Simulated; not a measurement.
# NaNiO2: magnetic states

Aim: for NaNiO2, compare magnetic states; the runs are single point and relaxing cell and atoms.

Computed with an electronic-structure code (DFT PBE+U, scalar-relativistic, plane waves, PAW, unless a step's input says otherwise).

## (1) Starting point

The structure is monoclinic, space group C2/m (No. 12). The conventional cell has a = 5.309 Å, b = 2.841 Å, c = 5.567 Å, α = 90.00°, β = 110.45°, γ = 90.00°. Around Na (site symmetry 2/m) lie 6 O at 2.28 to 2.33 Å. Ni (site symmetry 2/m) has 6 O at 1.94 to 2.16 Å as nearest neighbours. Around O (site symmetry m) lie 3 Ni at 1.94 to 2.16 Å and 3 Na at 2.28 to 2.33 Å.

Cell or atoms stand a little off a more symmetric structure (R-3m at a tolerance of 0.3 Å), so results at this geometry aren't those of that ideal crystal.

As a file:

```
CELL_PARAMETERS angstrom
2.65435 -1.42065 0.00000
2.65435 1.42065 0.00000
-3.89011 0.00000 10.43231
ATOMIC_POSITIONS crystal
Na 0.50000 0.50000 0.25000
Na 0.50000 0.50000 0.75000
Ni 0.00000 0.00000 0.00000
Ni 0.00000 0.00000 0.50000
O 0.27800 0.27800 0.39750
O 0.27800 0.27800 0.89750
O 0.72200 0.72200 0.10250
O 0.72200 0.72200 0.60250
```

The structure rests on an entry of the Crystallography Open Database; cell or positions may have been set otherwise for this series.

## (2) Single point: NaNiO2, moments +−

Input file input.yaml:

```yaml
crystal:
  lattice:
    - [2.65435, -1.42065, 0.0]
    - [2.65435, 1.42065, 0.0]
    - [-3.8901065602, 0.0, 10.4323068854]
  atoms:
    - { symbol: Na, position: [0.5, 0.5, 0.25] }
    - { symbol: Na, position: [0.5, 0.5, 0.75] }
    - { symbol: Ni, position: [0.0, 0.0, 0.0], spin: 1.0 }
    - { symbol: Ni, position: [0.0, 0.0, 0.5], spin: -1.0 }
    - { symbol: O, position: [0.278, 0.278, 0.3975] }
    - { symbol: O, position: [0.278, 0.278, 0.8975] }
    - { symbol: O, position: [0.722, 0.722, 0.1025] }
    - { symbol: O, position: [0.722, 0.722, 0.6025] }
magnetization:
  spin_polarized: true
scf:
  occupations: { method: gaussian, width: 0.02 }
output:
  forces: true
  stress: true
  populations: true
  write_density: true
  write_potential: true
  elf: true
  volumetric_format: npy
hamiltonian:
  hubbard: { sites: [{ species: Ni, l: d, u_eff: 3.0 }] }
  xc: pbe
kpoints:
  mp_grid: { grid: [10, 10, 3] }
```

Command:

```
$ dft run input.yaml --threads 4 --pin off --max-ram 8192MiB --backend cpu --events-out ev --progress --plain --runs-dir out
```

Standard output, shortened:

```text
Warning: RAYON_NUM_THREADS=4 ignored (pool sized by the plan → 4); use --threads N
Na: projections on atomic orbitals take those of the free atom [He] 2s2 2p6 3s1, of charge +0.00 (hamiltonian.pseudopotentials.projection_atoms); the dataset's partial waves leave at most 1.8e-8 of an orbital's norm unspanned inside its sphere
Ni: projections on atomic orbitals take those of the free atom [Ne] 3s2 3p6 3d8 4s2, of charge +0.00 (hamiltonian.pseudopotentials.projection_atoms); the dataset's partial waves leave at most 1.6e-6 of an orbital's norm unspanned inside its sphere
[...]
  atom   7  O     -0.32890708     0.00000000    -0.66499601
  atom   8  O     -0.32890541     0.00000000    -0.66499163
[...]
--- Stress (GPa, compression-positive) ---
        4.233642       0.000000      -2.043734
        0.000000       2.642904      -0.000000
       -2.043753      -0.000000       1.025585
  P = ⅓ Tr σ = 2.6340 GPa (26.340 kbar)
--- Band table (eV; the first three rows and the last of 172) ---
[...]
Occupation matrices written to <dir>
--- Löwdin populations: 8 sites ---
  site symbol       q [e]    m [muB]
     0     Na      8.2637    -0.0000
     1     Na      8.2637    -0.0000
     2     Ni     16.8065     0.8377
     3     Ni     16.8065    -0.8377
     4      O      6.8885    -0.0767
     5      O      6.8885     0.0767
     6      O      6.8885     0.0767
     7      O      6.8885    -0.0767
  spilling = 0.003916 (of n_electrons = 78.000000)
```

It took 27 s on 4 threads of Arm Neoverse V2, shared host; peak memory 0.91 GiB.

Per atom:

| atom | moment in the atom's sphere (μB) | Löwdin electrons |
| --- | --- | --- |
| Na1 | 0.00 | 8.26 |
| Na2 | 0.00 | 8.26 |
| Ni3 | 0.84 | 16.81 |
| Ni4 | -0.84 | 16.81 |
| O5 | -0.05 | 6.89 |
| O6 | 0.05 | 6.89 |
| O7 | 0.05 | 6.89 |
| O8 | -0.05 | 6.89 |

The Löwdin counts miss 0.31 of the 78 electrons, which the atomic orbitals do not span, so they are no charges.

Density in a lattice plane of the grid's cell (edges 3.01 and 11.13 Å, at 0.000 of the third edge), which holds Ni.

Ten even steps from ' ' (0.03 e/Å³) to '@' (60.50 e/Å³):
```
..          
            
            
            
            
            
            
            
..          
@@..      ..
..          
            
            
            
            
            
            
            
..          
@@..      ..
```
Columns run along the first of these edges and rows up along the second, over one cell in 6 and 20 even steps from the bottom left corner. Atoms in the plane (fractional): Ni at (0.00, 0.00), Ni at (0.00, 0.50).

ELF in the same plane.

Ten even steps from '0' (0.01) to '9' (0.76):
```
413523
149941
179930
023300
000000
000332
103997
114994
432531
951015
413523
149941
179930
023300
000000
000332
103997
114994
432531
951015
```
Columns run along the first of these edges and rows up along the second, over one cell in 6 and 20 even steps from the bottom left corner. Atoms in the plane (fractional): Ni at (0.00, 0.00), Ni at (0.00, 0.50).

Both are smooth fields of the valence electrons: close to the nuclei they are not physical.

Spin density (up less down) in a lattice plane of the grid's cell (edges 3.01 and 11.13 Å, at 0.000 of the third edge), which holds Ni.

Ten even steps from '0' (-3.67 e/Å³) to '9' (3.67 e/Å³):
```
554555
545444
444455
444554
544555
554455
544555
455545
444454
044444
445444
454555
555544
555445
555544
445544
455444
544454
555545
955555
```
Columns run along the first of these edges and rows up along the second, over one cell in 6 and 20 even steps from the bottom left corner. Atoms in the plane (fractional): Ni at (0.00, 0.00), Ni at (0.00, 0.50).

Maxima of ELF outside the ion cores: 0.87 in the shell around O, 0.7 Å from O; 0.87 beside O, off the lines to its neighbours, 0.6 Å from O.

## (3) Single point: moments ++

Edit input.yaml of step 2 so:

```diff
@@ -9,3 +9,3 @@
     - { symbol: Ni, position: [0.0, 0.0, 0.0], spin: 1.0 }
-    - { symbol: Ni, position: [0.0, 0.0, 0.5], spin: -1.0 }
+    - { symbol: Ni, position: [0.0, 0.0, 0.5], spin: 1.0 }
     - { symbol: O, position: [0.278, 0.278, 0.3975] }
@@ -22,6 +22,2 @@
   populations: true
-  write_density: true
-  write_potential: true
-  elf: true
-  volumetric_format: npy
 hamiltonian:
```

Command:

```
$ dft run input.yaml --threads 4 --pin off --max-ram 8192MiB --backend cpu --events-out ev --progress --plain --runs-dir out
```

Standard output, shortened:

```text
[...]
SCF converged after 19 iterations
an eigenvalue changed by more than its tolerance at an iteration that met the thresholds in force, so the SCF went on 1 time: the last check found none over its tolerance
Magnetization: 2.0000 μB (40.0000 up, 38.0000 down)
Absolute magnetization: 2.1800 μB (∫|ρ↑−ρ↓|, with the PAW one-centre terms)
[...]
--- Band table (eV; the first three rows and the last of 172) ---
[...]
Occupation matrices written to <dir>
--- Löwdin populations: 8 sites ---
  site symbol       q [e]    m [muB]
     0     Na      8.2637     0.0049
     1     Na      8.2637     0.0049
     2     Ni     16.8062     0.8417
     3     Ni     16.8062     0.8417
     4      O      6.8887     0.0760
     5      O      6.8887     0.0760
     6      O      6.8887     0.0760
     7      O      6.8887     0.0760
  spilling = 0.003917 (of n_electrons = 78.000000)
```

Wall time 24 s (4 threads of Arm Neoverse V2, shared host); peak memory 0.91 GiB.

By site:

| atom | moment in the atom's sphere (μB) | Löwdin electrons |
| --- | --- | --- |
| Na1 | 0.00 | 8.26 |
| Na2 | 0.00 | 8.26 |
| Ni3 | 0.85 | 16.81 |
| Ni4 | 0.85 | 16.81 |
| O5 | 0.05 | 6.89 |
| O6 | 0.05 | 6.89 |
| O7 | 0.05 | 6.89 |
| O8 | 0.05 | 6.89 |

The Löwdin counts miss 0.31 of the 78 electrons, which the atomic orbitals do not span, so they are no charges.

## (4) Single point: moments +−, mesh 6×10×6

Input file input.yaml:

```yaml
crystal:
  lattice:
    - [5.3087, 0.0, 0.0]
    - [0.0, 2.8413, 0.0]
    - [-1.9450532801, 0.0, 5.2161534427]
  atoms:
    - { symbol: Na, position: [0.0, 0.5, 0.5] }
    - { symbol: Na, position: [0.5, 0.0, 0.5] }
    - { symbol: Ni, position: [0.0, 0.0, 0.0], spin: 1.0 }
    - { symbol: Ni, position: [0.5, 0.5, 0.0], spin: -1.0 }
    - { symbol: O, position: [0.278, 0.0, 0.795] }
    - { symbol: O, position: [0.778, 0.5, 0.795] }
    - { symbol: O, position: [0.222, 0.5, 0.205] }
    - { symbol: O, position: [0.722, 0.0, 0.205] }
magnetization:
  spin_polarized: true
scf:
  occupations: { method: gaussian, width: 0.02 }
output:
  forces: true
  stress: true
  populations: true
hamiltonian:
  hubbard: { sites: [{ species: Ni, l: d, u_eff: 3.0 }] }
  xc: pbe
kpoints:
  mp_grid: { grid: [6, 10, 6] }
```

Command:

```
$ dft run input.yaml --threads 4 --pin off --max-ram 8192MiB --backend cpu --events-out ev --progress --plain --runs-dir out
```

Standard output, shortened:

```text
Warning: RAYON_NUM_THREADS=4 ignored (pool sized by the plan → 4); use --threads N
Na: projections on atomic orbitals take those of the free atom [He] 2s2 2p6 3s1, of charge +0.00 (hamiltonian.pseudopotentials.projection_atoms); the dataset's partial waves leave at most 1.8e-8 of an orbital's norm unspanned inside its sphere
[...]
  P = ⅓ Tr σ = 2.7695 GPa (27.695 kbar)
--- Band table (eV; the first three rows and the last of 240) ---
[...]
Occupation matrices written to <dir>
--- Löwdin populations: 8 sites ---
  site symbol       q [e]    m [muB]
     0     Na      8.2636    -0.0055
     1     Na      8.2636     0.0055
     2     Ni     16.8044     0.8637
     3     Ni     16.8044    -0.8637
     4      O      6.8895     0.1458
     5      O      6.8895    -0.1458
     6      O      6.8895    -0.1458
     7      O      6.8895     0.1458
  spilling = 0.003923 (of n_electrons = 78.000000)
```

Run time: 18 s. Hardware: 4 threads of Arm Neoverse V2, shared host; peak memory 1.1 GiB.

Site by site:

| atom | moment in the atom's sphere (μB) | Löwdin electrons |
| --- | --- | --- |
| Na1 | 0.00 | 8.26 |
| Na2 | 0.00 | 8.26 |
| Ni3 | 0.86 | 16.80 |
| Ni4 | -0.86 | 16.80 |
| O5 | 0.13 | 6.89 |
| O6 | -0.13 | 6.89 |
| O7 | -0.13 | 6.89 |
| O8 | 0.13 | 6.89 |

The Löwdin counts miss 0.31 of the 78 electrons, which the atomic orbitals do not span, so they are no charges.

## (5) Single point: moments ++

Edit input.yaml of step 4 so:

```diff
@@ -9,3 +9,3 @@
     - { symbol: Ni, position: [0.0, 0.0, 0.0], spin: 1.0 }
-    - { symbol: Ni, position: [0.5, 0.5, 0.0], spin: -1.0 }
+    - { symbol: Ni, position: [0.5, 0.5, 0.0], spin: 1.0 }
     - { symbol: O, position: [0.278, 0.0, 0.795] }
@@ -22,2 +22,6 @@
   populations: true
+  write_density: true
+  write_potential: true
+  elf: true
+  volumetric_format: npy
 hamiltonian:
```

Command:

```
$ dft run input.yaml --threads 4 --pin off --max-ram 8192MiB --backend cpu --events-out ev --progress --plain --runs-dir out
```

Standard output, shortened:

```text
[...]
SCF converged after 19 iterations
an eigenvalue changed by more than its tolerance at an iteration that met the thresholds in force, so the SCF went on 1 time: the last check found none over its tolerance
Magnetization: 2.0000 μB (40.0000 up, 38.0000 down)
Absolute magnetization: 2.1801 μB (∫|ρ↑−ρ↓|, with the PAW one-centre terms)
[...]
--- Band table (eV; the first three rows and the last of 240) ---
[...]
Occupation matrices written to <dir>
--- Löwdin populations: 8 sites ---
  site symbol       q [e]    m [muB]
     0     Na      8.2637     0.0049
     1     Na      8.2637     0.0049
     2     Ni     16.8062     0.8417
     3     Ni     16.8062     0.8417
     4      O      6.8887     0.0760
     5      O      6.8887     0.0760
     6      O      6.8887     0.0760
     7      O      6.8887     0.0760
  spilling = 0.003917 (of n_electrons = 78.000000)
```

It took 33 s on 4 threads of Arm Neoverse V2, shared host; peak memory 1.1 GiB.

Per atom:

| atom | moment in the atom's sphere (μB) | Löwdin electrons |
| --- | --- | --- |
| Na1 | 0.00 | 8.26 |
| Na2 | 0.00 | 8.26 |
| Ni3 | 0.85 | 16.81 |
| Ni4 | 0.85 | 16.81 |
| O5 | 0.05 | 6.89 |
| O6 | 0.05 | 6.89 |
| O7 | 0.05 | 6.89 |
| O8 | 0.05 | 6.89 |

The Löwdin counts miss 0.31 of the 78 electrons, which the atomic orbitals do not span, so they are no charges.

Density in a lattice plane of the grid's cell (edges 5.31 and 5.57 Å, at 0.000 of the third edge), which holds Na and Ni and O.

Ten even steps from ' ' (0.02 e/Å³) to '@' (60.47 e/Å³):
```
++::                                    ..==
..                                        ..
                                            
            ....                            
            ..                              
                                            
                                            
                                            
                    ..::::                  
                    ::--::                  
                    ::::..                  
                                            
                                            
                                            
                                ..          
                              ....          
                                            
....                                        
++==..                                    ::
@@**..                                  ..**
```
Columns run along the first of these edges and rows up along the second, over one cell in 22 and 20 even steps from the bottom left corner. Atoms in the plane (fractional): Na at (0.50, 0.50), Ni at (0.00, 0.00), O at (0.28, 0.80), O at (0.72, 0.21).

ELF in the same plane.

Values, 12 rows by 12 columns:
```
0.43 0.15 0.28 0.74 0.75 0.61 0.19 0.06 0.04 0.08 0.23 0.40
0.18 0.22 0.80 0.61 0.56 0.74 0.27 0.04 0.04 0.08 0.11 0.22
0.10 0.58 0.82 0.58 0.80 0.70 0.12 0.01 0.03 0.06 0.08 0.10
0.11 0.58 0.82 0.86 0.77 0.16 0.11 0.16 0.02 0.03 0.04 0.04
0.04 0.25 0.57 0.54 0.08 0.34 0.56 0.59 0.21 0.02 0.02 0.01
0.00 0.03 0.07 0.03 0.16 0.56 0.18 0.56 0.16 0.03 0.07 0.03
0.04 0.01 0.02 0.02 0.21 0.59 0.56 0.34 0.08 0.54 0.57 0.25
0.11 0.04 0.04 0.03 0.02 0.16 0.11 0.16 0.77 0.86 0.82 0.58
0.10 0.10 0.08 0.06 0.03 0.01 0.12 0.70 0.80 0.58 0.82 0.58
0.18 0.22 0.11 0.08 0.04 0.04 0.27 0.74 0.56 0.61 0.80 0.22
0.43 0.40 0.23 0.08 0.04 0.06 0.19 0.61 0.75 0.74 0.28 0.15
0.73 0.44 0.17 0.14 0.28 0.19 0.10 0.19 0.28 0.14 0.17 0.44
```
Columns run along the first of these edges and rows up along the second, over one cell in 12 and 12 even steps from the bottom left corner. Atoms in the plane (fractional): Na at (0.50, 0.50), Ni at (0.00, 0.00), O at (0.28, 0.80), O at (0.72, 0.21).

Both are smooth fields of the valence electrons: close to the nuclei they are not physical.

Spin density (up less down) in a lattice plane of the grid's cell (edges 5.31 and 5.57 Å, at 0.000 of the third edge), which holds Na and Ni and O.

Ten even steps from ' ' (-0.03 e/Å³) to '@' (3.66 e/Å³):
```
++++::                                    --
....                                        
                                            
                                            
                                            
                                            
                                            
                                            
                                            
                                            
                                            
                                            
                                            
                                            
                                            
                                            
                                            
..                                        ..
++--                                    ::++
@@##::                                  ::##
```
Columns run along the first of these edges and rows up along the second, over one cell in 22 and 20 even steps from the bottom left corner. Atoms in the plane (fractional): Na at (0.50, 0.50), Ni at (0.00, 0.00), O at (0.28, 0.80), O at (0.72, 0.21).

The highest ELF values outside the cores: 0.87 beside O, off the lines to its neighbours, 0.6 Å from O; 0.87 in the shell around O, 0.7 Å from O.

## (6) Single point: moments +−, mesh 10×5×6

Input file input.yaml:

```yaml
crystal:
  lattice:
    - [2.65435, -1.42065, 0.0]
    - [5.3087, 2.8413, 0.0]
    - [-1.9450532801, 0.0, 5.2161534427]
  atoms:
    - { symbol: Na, position: [0.5, 0.25, 0.5] }
    - { symbol: Na, position: [0.5, 0.75, 0.5] }
    - { symbol: Ni, position: [0.0, 0.0, 0.0], spin: 1.0 }
    - { symbol: Ni, position: [0.0, 0.5, 0.0], spin: -1.0 }
    - { symbol: O, position: [0.278, 0.139, 0.795] }
    - { symbol: O, position: [0.278, 0.639, 0.795] }
    - { symbol: O, position: [0.722, 0.361, 0.205] }
    - { symbol: O, position: [0.722, 0.861, 0.205] }
magnetization:
  spin_polarized: true
scf:
  occupations: { method: gaussian, width: 0.02 }
output:
  forces: true
  stress: true
  populations: true
hamiltonian:
  hubbard: { sites: [{ species: Ni, l: d, u_eff: 3.0 }] }
  xc: pbe
kpoints:
  mp_grid: { grid: [10, 5, 6] }
```

Command:

```
$ dft run input.yaml --threads 4 --pin off --max-ram 8192MiB --backend cpu --events-out ev --progress --plain --runs-dir out
```

Standard output, shortened:

```text
Warning: RAYON_NUM_THREADS=4 ignored (pool sized by the plan → 4); use --threads N
Na: projections on atomic orbitals take those of the free atom [He] 2s2 2p6 3s1, of charge +0.00 (hamiltonian.pseudopotentials.projection_atoms); the dataset's partial waves leave at most 1.8e-8 of an orbital's norm unspanned inside its sphere
[...]
  P = ⅓ Tr σ = 2.6767 GPa (26.767 kbar)
--- Band table (eV; the first three rows and the last of 304) ---
[...]
Occupation matrices written to <dir>
--- Löwdin populations: 8 sites ---
  site symbol       q [e]    m [muB]
     0     Na      8.2637     0.0000
     1     Na      8.2637     0.0000
     2     Ni     16.8057     0.8399
     3     Ni     16.8057    -0.8399
     4      O      6.8889     0.1137
     5      O      6.8889    -0.1137
     6      O      6.8889    -0.1137
     7      O      6.8889     0.1137
  spilling = 0.003918 (of n_electrons = 78.000000)
```

Run time: 38 s. Hardware: 4 threads of Arm Neoverse V2, shared host; peak memory 1.3 GiB.

Per atom:

| atom | moment in the atom's sphere (μB) | Löwdin electrons |
| --- | --- | --- |
| Na1 | 0.00 | 8.26 |
| Na2 | 0.00 | 8.26 |
| Ni3 | 0.84 | 16.81 |
| Ni4 | -0.84 | 16.81 |
| O5 | 0.09 | 6.89 |
| O6 | -0.09 | 6.89 |
| O7 | -0.09 | 6.89 |
| O8 | 0.09 | 6.89 |

The Löwdin counts miss 0.31 of the 78 electrons, which the atomic orbitals do not span, so they are no charges.

## (7) Single point: moments ++

Edit input.yaml of step 6 so:

```diff
@@ -9,3 +9,3 @@
     - { symbol: Ni, position: [0.0, 0.0, 0.0], spin: 1.0 }
-    - { symbol: Ni, position: [0.0, 0.5, 0.0], spin: -1.0 }
+    - { symbol: Ni, position: [0.0, 0.5, 0.0], spin: 1.0 }
     - { symbol: O, position: [0.278, 0.139, 0.795] }
```

Command:

```
$ dft run input.yaml --threads 4 --pin off --max-ram 8192MiB --backend cpu --events-out ev --progress --plain --runs-dir out
```

Standard output, shortened:

```text
Warning: RAYON_NUM_THREADS=4 ignored (pool sized by the plan → 4); use --threads N
Na: projections on atomic orbitals take those of the free atom [He] 2s2 2p6 3s1, of charge +0.00 (hamiltonian.pseudopotentials.projection_atoms); the dataset's partial waves leave at most 1.8e-8 of an orbital's norm unspanned inside its sphere
[...]
  P = ⅓ Tr σ = 2.6514 GPa (26.514 kbar)
--- Band table (eV; the first three rows and the last of 304) ---
[...]
Occupation matrices written to <dir>
--- Löwdin populations: 8 sites ---
  site symbol       q [e]    m [muB]
     0     Na      8.2637     0.0049
     1     Na      8.2637     0.0049
     2     Ni     16.8062     0.8417
     3     Ni     16.8062     0.8417
     4      O      6.8887     0.0760
     5      O      6.8887     0.0760
     6      O      6.8887     0.0760
     7      O      6.8887     0.0760
  spilling = 0.003917 (of n_electrons = 78.000000)
```

It took 37 s on 4 threads of Arm Neoverse V2, shared host; peak memory 1.3 GiB.

By site:

| atom | moment in the atom's sphere (μB) | Löwdin electrons |
| --- | --- | --- |
| Na1 | 0.00 | 8.26 |
| Na2 | 0.00 | 8.26 |
| Ni3 | 0.85 | 16.81 |
| Ni4 | 0.85 | 16.81 |
| O5 | 0.05 | 6.89 |
| O6 | 0.05 | 6.89 |
| O7 | 0.05 | 6.89 |
| O8 | 0.05 | 6.89 |

The Löwdin counts miss 0.31 of the 78 electrons, which the atomic orbitals do not span, so they are no charges.

[end of part 1 of 2]
